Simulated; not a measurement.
# Al: one atom moved over a plane

This session takes Al and sets out to map the energy of atom 1 (Al) over a plane.

Program: an electronic-structure code. Level of theory: DFT PBE+D3(BJ), scalar-relativistic, plane waves, PAW. These are calculated values, not measurements.

## Step 1: Starting point

The structure is hexagonal, space group P6_3/mmc (No. 194). Conventional cell: a = 2.812 Å, b = 2.812 Å, c = 4.867 Å, α = 90.00°, β = 90.00°, γ = 120.00°. Al (site symmetry -6m2) has 12 Al at 2.81 to 2.93 Å as nearest neighbours.

As a file:

```xyz
2
Lattice="2.8125 0.0000 0.0000 -1.4062 2.4357 0.0000 0.0000 0.0000 4.8669" Properties=species:S:1:pos:R:3 pbc="T T T"
Al    1.4062    0.8119    3.6501
Al    0.0000    1.6238    1.2167
```

Source of the structure: the Materials Project (structure only).

## Step 2: A first look at the start

The input, input.yaml:

```yaml
crystal:
  lattice:
    - [2.8124553515, 0.0, 0.0]
    - [-1.4062276757, 2.4356577814, 0.0]
    - [0.0, 0.0, 4.86685]
  atoms:
    - { symbol: Al, position: [0.66666667, 0.33333333, 0.75] }
    - { symbol: Al, position: [0.33333333, 0.66666667, 0.25] }
basis:
  ecutwfc: 300.0
kpoints:
  mp_grid: { grid: [6, 6, 4] }
hamiltonian:
  xc: pbe
  dispersion: d3bj
scf:
  occupations: { method: gaussian, width: 0.1 }
output:
  forces: true
  stress: true
  eigenvalues: true
```

Started as:

```bash
$ dft run input.yaml --threads 1 --pin off --max-ram 2560MiB --backend cpu --events-out ev --progress --plain --runs-dir out
```

Log (excerpt; [...] marks lines left out):

```text
Warning: basis.ecutwfc = 300 eV is below the records' recommended 420 eV, and the density's cutoff is lower with it unless basis.ecutrho_ratio is high enough to keep the records' density cutoff: compare with a run at a higher cutoff
Warning: RAYON_NUM_THREADS=1 ignored (pool sized by the plan → 1); use --threads N
[...]
Pseudopotentials: kind: paw
Pseudopotential: Al, paw, valence charge 3, recommended cutoff 420 eV (normal), Al.paw
Functional definition: PBE
[...]
Crystal: 2 atoms, lattice volume = 33.339 Å³
Basis set: ecut = 300 eV, 373 PW (Γ), exchange–correlation on 32×32×60 points (8 copies of the dense FFT grid, shifted against one another)
Bands: 7, of which v1, the nominal top of the filled ones, is band 3 counted from 1 (2 counted from 0)
Symmetry: 24 space group operations
Space group: P63/mmc (ITA 194), of the structure as read, at distance tolerance 3.2e-5 Å
k-points: 21 of 144
[...]
SCF iter   1: F=—  HF=-1075.565720 eV  |F-HF|=—  |Δ(HF+E_count)|=         —  Δρ=1.93e-3  dr2=1.19e-3  ethr=1.77e-3  ⟨swp⟩=5.3  Hψ=1267  notcnv=0
[...]
SCF iter   6: F=-1075.565842 eV  HF=-1075.565842 eV  |F-HF|=4.32e-12  |Δ(HF+E_count)|=  1.12e-10  Δρ=3.94e-7  dr2=4.59e-11  ethr=6.63e-11  ⟨swp⟩=1.7  Hψ=413  notcnv=0
[...]
SCF converged after 6 iterations
Free energy (F): -1075.565842 eV
[...]
E sigma→0 (E₀):  -1075.562821 eV
Entropy (-TS):   -0.006042 eV (-3.021 meV/atom)
Fermi energy:    7.718768 eV
[...]
--- Forces (eV/Å), atoms counted from 1 ---
  atom   1  Al    -0.00000000    -0.00000000    -0.00000000
  atom   2  Al     0.00000000     0.00000000     0.00000000
[...]
--- Stress (GPa, compression-positive) ---
       -1.120165      -0.000000      -0.000000
       -0.000000      -1.120165      -0.000000
       -0.000000      -0.000000      -4.394870
  P = ⅓ Tr σ = -2.2117 GPa (-22.117 kbar)
--- Band table (eV; the first three rows and the last of 21) ---
  k-point 0: bands = ["-3.2256", "2.7655", "3.0285", "18.9195", "19.2842", "19.2842", "19.4459"]
[...]
```

It took 0.19 s on 1 thread of AMD EPYC 9R45 (Zen 5), shared host; peak memory 0.3 GiB.

No relaxation comes first: the listed cell is the starting point.

## Step 3: The undisturbed cell

The input, input.yaml:

```yaml
crystal:
  lattice:
    - [2.8124553515, 0.0, 0.0]
    - [-1.4062276757, 2.4356577814, 0.0]
    - [0.0, 0.0, 4.86685]
  atoms:
    - { symbol: Al, position: [0.6666666667, 0.3333333333, 0.75] }
    - { symbol: Al, position: [0.3333333333, 0.6666666667, 0.25] }
basis:
  ecutwfc: 300.0
kpoints:
  mp_grid: { grid: [18, 18, 10] }
hamiltonian:
  xc: pbe
  dispersion: d3bj
scf:
  occupations: { method: gaussian, width: 0.15 }
output:
  forces: true
  stress: true
  eigenvalues: true
```

Started as:

```bash
$ dft run input.yaml --threads 1 --pin off --max-ram 2560MiB --backend cpu --events-out ev --progress --plain --runs-dir out
```

Log (excerpt; [...] marks lines left out):

```text
Warning: basis.ecutwfc = 300 eV is below the records' recommended 420 eV, and the density's cutoff is lower with it unless basis.ecutrho_ratio is high enough to keep the records' density cutoff: compare with a run at a higher cutoff
Warning: RAYON_NUM_THREADS=1 ignored (pool sized by the plan → 1); use --threads N
[...]
[... 3 set-up lines as earlier in the session ...]
[...]
Crystal: 2 atoms, lattice volume = 33.339 Å³
Basis set: ecut = 300 eV, 373 PW (Γ), exchange–correlation on 32×32×60 points (8 copies of the dense FFT grid, shifted against one another)
Bands: 7, of which v1, the nominal top of the filled ones, is band 3 counted from 1 (2 counted from 0)
[... 2 set-up lines as earlier in the session ...]
k-points: 222 of 3240
[...]
SCF iter   1: F=—  HF=-1075.549414 eV  |F-HF|=—  |Δ(HF+E_count)|=         —  Δρ=1.78e-3  dr2=9.20e-4  ethr=1.77e-3  ⟨swp⟩=5.2  Hψ=12458  notcnv=0
[...]
SCF iter   6: F=-1075.549683 eV  HF=-1075.549683 eV  |F-HF|=1.25e-11  |Δ(HF+E_count)|=   1.36e-9  Δρ=5.45e-7  dr2=9.42e-11  ethr=2.73e-11  ⟨swp⟩=1.4  Hψ=3871  notcnv=0
[...]
SCF converged after 6 iterations
Free energy (F): -1075.549683 eV
[...]
E sigma→0 (E₀):  -1075.545209 eV
Entropy (-TS):   -0.008949 eV (-4.474 meV/atom)
Fermi energy:    7.828685 eV
[...]
--- Forces (eV/Å), atoms counted from 1 ---
  atom   1  Al     0.00000000     0.00000000    -0.00000000
  atom   2  Al    -0.00000000    -0.00000000     0.00000000
[...]
--- Stress (GPa, compression-positive) ---
       -2.133841      -0.000000      -0.000000
       -0.000000      -2.133841      -0.000000
       -0.000000      -0.000000      -4.513368
  P = ⅓ Tr σ = -2.9270 GPa (-29.270 kbar)
--- Band table (eV; the first three rows and the last of 222) ---
  k-point 0: bands = ["-3.2251", "2.7695", "3.0256", "18.9197", "19.2843", "19.2843", "19.4477"]
[...]
```

Run time: 0.81 s. Hardware: 1 thread of AMD EPYC 9R45 (Zen 5), shared host; peak memory 0.36 GiB.

Reference values: F = -1075.5497 eV; pressure -2.93 GPa; largest force 0.000 eV/Å; gap on the mesh none (metal).

## Step 4: The scan: one atom moved over a plane

Atom 1 (Al) is moved by p along (0.000, 1.000, 0.000) and q along (0.000, 0.000, 1.000) (Å), all else fixed; its images in the other cells move with it. Points alike by symmetry are run once.

## Step 5: p = -0.200, q = -0.200

input.yaml, as its differences from that of step 3:

```diff
@@ -6,3 +6,3 @@
   atoms:
-    - { symbol: Al, position: [0.6666666667, 0.3333333333, 0.75] }
+    - { symbol: Al, position: [0.6256099957, 0.2512199915, 0.7089056577] }
     - { symbol: Al, position: [0.3333333333, 0.6666666667, 0.25] }
```

Started as:

```bash
$ dft run input.yaml --threads 1 --pin off --max-ram 2560MiB --backend cpu --events-out ev --progress --plain --runs-dir out
```

Log (excerpt; [...] marks lines left out):

```text
Warning: basis.ecutwfc = 300 eV is below the records' recommended 420 eV, and the density's cutoff is lower with it unless basis.ecutrho_ratio is high enough to keep the records' density cutoff: compare with a run at a higher cutoff
Warning: RAYON_NUM_THREADS=1 ignored (pool sized by the plan → 1); use --threads N
[...]
[... 3 set-up lines as earlier in the session ...]
[...]
Crystal: 2 atoms, lattice volume = 33.339 Å³
Basis set: ecut = 300 eV, 373 PW (Γ), exchange–correlation on 32×32×60 points (8 copies of the dense FFT grid, shifted against one another)
Bands: 7, of which v1, the nominal top of the filled ones, is band 3 counted from 1 (2 counted from 0)
Symmetry: 4 space group operations
Space group: C2/m (ITA 12), of the structure as read, at distance tolerance 3.2e-5 Å
k-points: 866 of 3240
[...]
SCF iter   1: F=—  HF=-1075.443696 eV  |F-HF|=—  |Δ(HF+E_count)|=         —  Δρ=1.77e-3  dr2=1.05e-3  ethr=1.77e-3  ⟨swp⟩=5.1  Hψ=48048  notcnv=0
[...]
SCF iter   6: F=-1075.443798 eV  HF=-1075.443798 eV  |F-HF|=1.76e-10  |Δ(HF+E_count)|=   5.09e-8  Δρ=1.40e-6  dr2=5.16e-10  ethr=2.52e-10  ⟨swp⟩=1.7  Hψ=20086  notcnv=0
[...]
SCF converged after 6 iterations
Free energy (F): -1075.443798 eV
[...]
E sigma→0 (E₀):  -1075.438953 eV
Entropy (-TS):   -0.009690 eV (-4.845 meV/atom)
Fermi energy:    7.797102 eV
[...]
--- Forces (eV/Å), atoms counted from 1 ---
  atom   1  Al     0.00000000     0.23555638     0.89797541
  atom   2  Al    -0.00000000    -0.23555638    -0.89797541
[...]
--- Stress (GPa, compression-positive) ---
       -1.258284       0.000000       0.000000
        0.000000      -0.887147       1.601555
        0.000000       1.601555      -1.234510
  P = ⅓ Tr σ = -1.1266 GPa (-11.266 kbar)
--- Band table (eV; the first three rows and the last of 866) ---
  k-point 0: bands = ["-3.3078", "2.7655", "3.0919", "18.5769", "19.1842", "19.3004", "19.4073"]
[...]
```

Run time: 2.6 s. Hardware: 1 thread of AMD EPYC 9R45 (Zen 5), shared host; peak memory 0.47 GiB.

## Step 6: p = -0.200, q = 0.000

input.yaml, as its differences from that of step 5:

```diff
@@ -6,3 +6,3 @@
   atoms:
-    - { symbol: Al, position: [0.6256099957, 0.2512199915, 0.7089056577] }
+    - { symbol: Al, position: [0.6256099957, 0.2512199915, 0.75] }
     - { symbol: Al, position: [0.3333333333, 0.6666666667, 0.25] }
```

Started as:

```bash
$ dft run input.yaml --threads 1 --pin off --max-ram 2560MiB --backend cpu --events-out ev --progress --plain --runs-dir out
```

Log (excerpt; [...] marks lines left out):

```text
Warning: basis.ecutwfc = 300 eV is below the records' recommended 420 eV, and the density's cutoff is lower with it unless basis.ecutrho_ratio is high enough to keep the records' density cutoff: compare with a run at a higher cutoff
Warning: RAYON_NUM_THREADS=1 ignored (pool sized by the plan → 1); use --threads N
[...]
[... 3 set-up lines as earlier in the session ...]
[...]
Crystal: 2 atoms, lattice volume = 33.339 Å³
Basis set: ecut = 300 eV, 373 PW (Γ), exchange–correlation on 32×32×60 points (8 copies of the dense FFT grid, shifted against one another)
Bands: 7, of which v1, the nominal top of the filled ones, is band 3 counted from 1 (2 counted from 0)
Symmetry: 8 space group operations
Space group: Cmcm (ITA 63), of the structure as read, at distance tolerance 3.2e-5 Å
k-points: 546 of 3240
[...]
SCF iter   1: F=—  HF=-1075.530914 eV  |F-HF|=—  |Δ(HF+E_count)|=         —  Δρ=1.75e-3  dr2=8.33e-4  ethr=1.77e-3  ⟨swp⟩=5.2  Hψ=30364  notcnv=0
[...]
SCF iter   6: F=-1075.531081 eV  HF=-1075.531081 eV  |F-HF|=1.59e-12  |Δ(HF+E_count)|=   2.16e-9  Δρ=4.07e-7  dr2=4.74e-11  ethr=1.22e-11  ⟨swp⟩=1.5  Hψ=13044  notcnv=0
[...]
SCF converged after 6 iterations
Free energy (F): -1075.531081 eV
[...]
E sigma→0 (E₀):  -1075.526604 eV
Entropy (-TS):   -0.008954 eV (-4.477 meV/atom)
Fermi energy:    7.821111 eV
[...]
--- Forces (eV/Å), atoms counted from 1 ---
  atom   1  Al     0.00000000     0.19594693     0.00000000
  atom   2  Al    -0.00000000    -0.19594693    -0.00000000
[...]
--- Stress (GPa, compression-positive) ---
       -2.032694      -0.000000       0.000000
       -0.000000      -2.102736       0.000000
        0.000000       0.000000      -3.686439
  P = ⅓ Tr σ = -2.6073 GPa (-26.073 kbar)
--- Band table (eV; the first three rows and the last of 546) ---
  k-point 0: bands = ["-3.2262", "2.7693", "3.0231", "18.6038", "19.3248", "19.4196", "19.5168"]
[...]
```

Run time: 1.8 s. Hardware: 1 thread of AMD EPYC 9R45 (Zen 5), shared host; peak memory 0.42 GiB.

## Step 7: Point p = 0.000, q = -0.200

input.yaml, as its differences from that of step 6:

```diff
@@ -6,3 +6,3 @@
   atoms:
-    - { symbol: Al, position: [0.6256099957, 0.2512199915, 0.75] }
+    - { symbol: Al, position: [0.6666666667, 0.3333333333, 0.7089056577] }
     - { symbol: Al, position: [0.3333333333, 0.6666666667, 0.25] }
```

Started as:

```bash
$ dft run input.yaml --threads 1 --pin off --max-ram 2560MiB --backend cpu --events-out ev --progress --plain --runs-dir out
```

Log (excerpt; [...] marks lines left out):

```text
[...]
SCF converged after 6 iterations
Free energy (F): -1075.466084 eV
[...]
E sigma→0 (E₀):  -1075.461182 eV
Entropy (-TS):   -0.009805 eV (-4.902 meV/atom)
Fermi energy:    7.803844 eV
[...]
--- Forces (eV/Å), atoms counted from 1 ---
  atom   1  Al    -0.00000000    -0.00000000     0.85798227
  atom   2  Al     0.00000000     0.00000000    -0.85798227
[...]
--- Stress (GPa, compression-positive) ---
       -1.102502      -0.000000      -0.000000
       -0.000000      -1.102502      -0.000000
       -0.000000      -0.000000      -2.116129
  P = ⅓ Tr σ = -1.4404 GPa (-14.404 kbar)
--- Band table (eV; the first three rows and the last of 330) ---
  k-point 0: bands = ["-3.3068", "2.7657", "3.0960", "18.9808", "19.1311", "19.1311", "19.3368"]
[...]
```

It took 1.1 s on 1 thread of AMD EPYC 9R45 (Zen 5), shared host; peak memory 0.37 GiB.

## Step 8: Point p = 0.200, q = -0.200

input.yaml, as its differences from that of step 7:

```diff
@@ -6,3 +6,3 @@
   atoms:
-    - { symbol: Al, position: [0.6666666667, 0.3333333333, 0.7089056577] }
+    - { symbol: Al, position: [0.7077233376, 0.4154466752, 0.7089056577] }
     - { symbol: Al, position: [0.3333333333, 0.6666666667, 0.25] }
```

Started as:

```bash
$ dft run input.yaml --threads 1 --pin off --max-ram 2560MiB --backend cpu --events-out ev --progress --plain --runs-dir out
```

Log (excerpt; [...] marks lines left out):

```text
Warning: basis.ecutwfc = 300 eV is below the records' recommended 420 eV, and the density's cutoff is lower with it unless basis.ecutrho_ratio is high enough to keep the records' density cutoff: compare with a run at a higher cutoff
Warning: RAYON_NUM_THREADS=1 ignored (pool sized by the plan → 1); use --threads N
[...]
[... 3 set-up lines as earlier in the session ...]
[...]
Crystal: 2 atoms, lattice volume = 33.339 Å³
Basis set: ecut = 300 eV, 373 PW (Γ), exchange–correlation on 32×32×60 points (8 copies of the dense FFT grid, shifted against one another)
Bands: 7, of which v1, the nominal top of the filled ones, is band 3 counted from 1 (2 counted from 0)
[... 2 set-up lines as earlier in the session ...]
k-points: 866 of 3240
[...]
SCF iter   1: F=—  HF=-1075.449716 eV  |F-HF|=—  |Δ(HF+E_count)|=         —  Δρ=1.75e-3  dr2=1.02e-3  ethr=1.77e-3  ⟨swp⟩=5.1  Hψ=48088  notcnv=0
[...]
SCF iter   6: F=-1075.449970 eV  HF=-1075.449970 eV  |F-HF|=2.82e-11  |Δ(HF+E_count)|=   4.29e-8  Δρ=1.38e-6  dr2=6.26e-10  ethr=3.55e-10  ⟨swp⟩=2.3  Hψ=20619  notcnv=0
[...]
SCF converged after 6 iterations
Free energy (F): -1075.449970 eV
[...]
E sigma→0 (E₀):  -1075.445161 eV
Entropy (-TS):   -0.009618 eV (-4.809 meV/atom)
Fermi energy:    7.798743 eV
[...]
--- Forces (eV/Å), atoms counted from 1 ---
  atom   1  Al    -0.00000000    -0.14395840     0.88709990
  atom   2  Al     0.00000000     0.14395840    -0.88709990
[...]
--- Stress (GPa, compression-positive) ---
       -0.910488      -0.000000      -0.000000
       -0.000000      -1.278275      -0.958902
       -0.000000      -0.958902      -1.497210
  P = ⅓ Tr σ = -1.2287 GPa (-12.287 kbar)
--- Band table (eV; the first three rows and the last of 866) ---
  k-point 0: bands = ["-3.3076", "2.7656", "3.0930", "18.6465", "19.0839", "19.3526", "19.3622"]
[...]
```

It took 2.8 s on 1 thread of AMD EPYC 9R45 (Zen 5), shared host; peak memory 0.44 GiB.

## Step 9: Point p = 0.200, q = 0.000

input.yaml, as its differences from that of step 8:

```diff
@@ -6,3 +6,3 @@
   atoms:
-    - { symbol: Al, position: [0.7077233376, 0.4154466752, 0.7089056577] }
+    - { symbol: Al, position: [0.7077233376, 0.4154466752, 0.75] }
     - { symbol: Al, position: [0.3333333333, 0.6666666667, 0.25] }
```

Started as:

```bash
$ dft run input.yaml --threads 1 --pin off --max-ram 2560MiB --backend cpu --events-out ev --progress --plain --runs-dir out
```

Log (excerpt; [...] marks lines left out):

```text
Warning: basis.ecutwfc = 300 eV is below the records' recommended 420 eV, and the density's cutoff is lower with it unless basis.ecutrho_ratio is high enough to keep the records' density cutoff: compare with a run at a higher cutoff
Warning: RAYON_NUM_THREADS=1 ignored (pool sized by the plan → 1); use --threads N
[...]
[... 3 set-up lines as earlier in the session ...]
[...]
Crystal: 2 atoms, lattice volume = 33.339 Å³
Basis set: ecut = 300 eV, 373 PW (Γ), exchange–correlation on 32×32×60 points (8 copies of the dense FFT grid, shifted against one another)
Bands: 7, of which v1, the nominal top of the filled ones, is band 3 counted from 1 (2 counted from 0)
[... 2 set-up lines as earlier in the session ...]
k-points: 546 of 3240
[...]
SCF iter   1: F=—  HF=-1075.535986 eV  |F-HF|=—  |Δ(HF+E_count)|=         —  Δρ=1.72e-3  dr2=8.15e-4  ethr=1.77e-3  ⟨swp⟩=5.1  Hψ=30382  notcnv=0
[...]
SCF iter   6: F=-1075.536285 eV  HF=-1075.536285 eV  |F-HF|=1.09e-11  |Δ(HF+E_count)|=   4.11e-9  Δρ=7.85e-7  dr2=1.75e-10  ethr=3.77e-11  ⟨swp⟩=1.6  Hψ=9925  notcnv=0
the search or the solves at the SCF's close seem to have found levels that the self-consistency loop had missed (the run counts 1). By its estimate they hold under 1e-12 electrons; where the run keeps them, the occupations were computed again with them
[...]
SCF converged after 6 iterations
Free energy (F): -1075.536285 eV
[...]
E sigma→0 (E₀):  -1075.531833 eV
Entropy (-TS):   -0.008904 eV (-4.452 meV/atom)
Fermi energy:    7.822867 eV
[...]
--- Forces (eV/Å), atoms counted from 1 ---
  atom   1  Al    -0.00000000    -0.11884933     0.00000000
  atom   2  Al     0.00000000     0.11884933    -0.00000000
[...]
--- Stress (GPa, compression-positive) ---
       -2.160088       0.000000       0.000000
        0.000000      -2.043588       0.000000
        0.000000       0.000000      -3.923536
  P = ⅓ Tr σ = -2.7091 GPa (-27.091 kbar)
--- Band table (eV; the first three rows and the last of 546) ---
  k-point 0: bands = ["-3.2259", "2.7693", "3.0238", "18.6549", "19.2499", "19.4668", "19.4745"]
[...]
```

It took 2.6 s on 1 thread of AMD EPYC 9R45 (Zen 5), shared host; peak memory 0.42 GiB.

## Step 10: p = -0.200, q = -0.100

input.yaml, as its differences from that of step 9:

```diff
@@ -6,3 +6,3 @@
   atoms:
-    - { symbol: Al, position: [0.7077233376, 0.4154466752, 0.75] }
+    - { symbol: Al, position: [0.6256099957, 0.2512199915, 0.7294528288] }
     - { symbol: Al, position: [0.3333333333, 0.6666666667, 0.25] }
```

Started as:

```bash
$ dft run input.yaml --threads 1 --pin off --max-ram 2560MiB --backend cpu --events-out ev --progress --plain --runs-dir out
```

Log (excerpt; [...] marks lines left out):

```text
[...]
SCF converged after 6 iterations
Free energy (F): -1075.509458 eV
[...]
E sigma→0 (E₀):  -1075.504682 eV
Entropy (-TS):   -0.009553 eV (-4.776 meV/atom)
Fermi energy:    7.812121 eV
[...]
--- Forces (eV/Å), atoms counted from 1 ---
  atom   1  Al     0.00000000     0.20509748     0.43135877
  atom   2  Al    -0.00000000    -0.20509748    -0.43135877
[...]
--- Stress (GPa, compression-positive) ---
       -1.782363       0.000000       0.000000
        0.000000      -1.765582       0.800291
        0.000000       0.800291      -3.105394
  P = ⅓ Tr σ = -2.2178 GPa (-22.178 kbar)
--- Band table (eV; the first three rows and the last of 866) ---
  k-point 0: bands = ["-3.2468", "2.7683", "3.0406", "18.5991", "19.2894", "19.3896", "19.4895"]
[...]
```

It took 2.7 s on 1 thread of AMD EPYC 9R45 (Zen 5), shared host; peak memory 0.47 GiB.

## Step 11: p = -0.100, q = -0.200

input.yaml, as its differences from that of step 10:

```diff
@@ -6,3 +6,3 @@
   atoms:
-    - { symbol: Al, position: [0.6256099957, 0.2512199915, 0.7294528288] }
+    - { symbol: Al, position: [0.6461383312, 0.2922766624, 0.7089056577] }
     - { symbol: Al, position: [0.3333333333, 0.6666666667, 0.25] }
```

Started as:

```bash
$ dft run input.yaml --threads 1 --pin off --max-ram 2560MiB --backend cpu --events-out ev --progress --plain --runs-dir out
```

Log (excerpt; [...] marks lines left out):

```text
[...]
SCF converged after 6 iterations
Free energy (F): -1075.460852 eV
[...]
E sigma→0 (E₀):  -1075.455967 eV
Entropy (-TS):   -0.009770 eV (-4.885 meV/atom)
Fermi energy:    7.802244 eV
[...]
--- Forces (eV/Å), atoms counted from 1 ---
  atom   1  Al     0.00000000     0.10824003     0.86727824
  atom   2  Al    -0.00000000    -0.10824003    -0.86727824
[...]
--- Stress (GPa, compression-positive) ---
       -1.185796       0.000000       0.000000
        0.000000      -1.009615       0.732436
        0.000000       0.732436      -1.910703
  P = ⅓ Tr σ = -1.3687 GPa (-13.687 kbar)
--- Band table (eV; the first three rows and the last of 866) ---
  k-point 0: bands = ["-3.3070", "2.7657", "3.0950", "18.8054", "19.1574", "19.2942", "19.3200"]
[...]
```

Wall time 2.7 s (1 thread of AMD EPYC 9R45 (Zen 5), shared host); peak memory 0.47 GiB.

(Continued in part 2 of 2.)
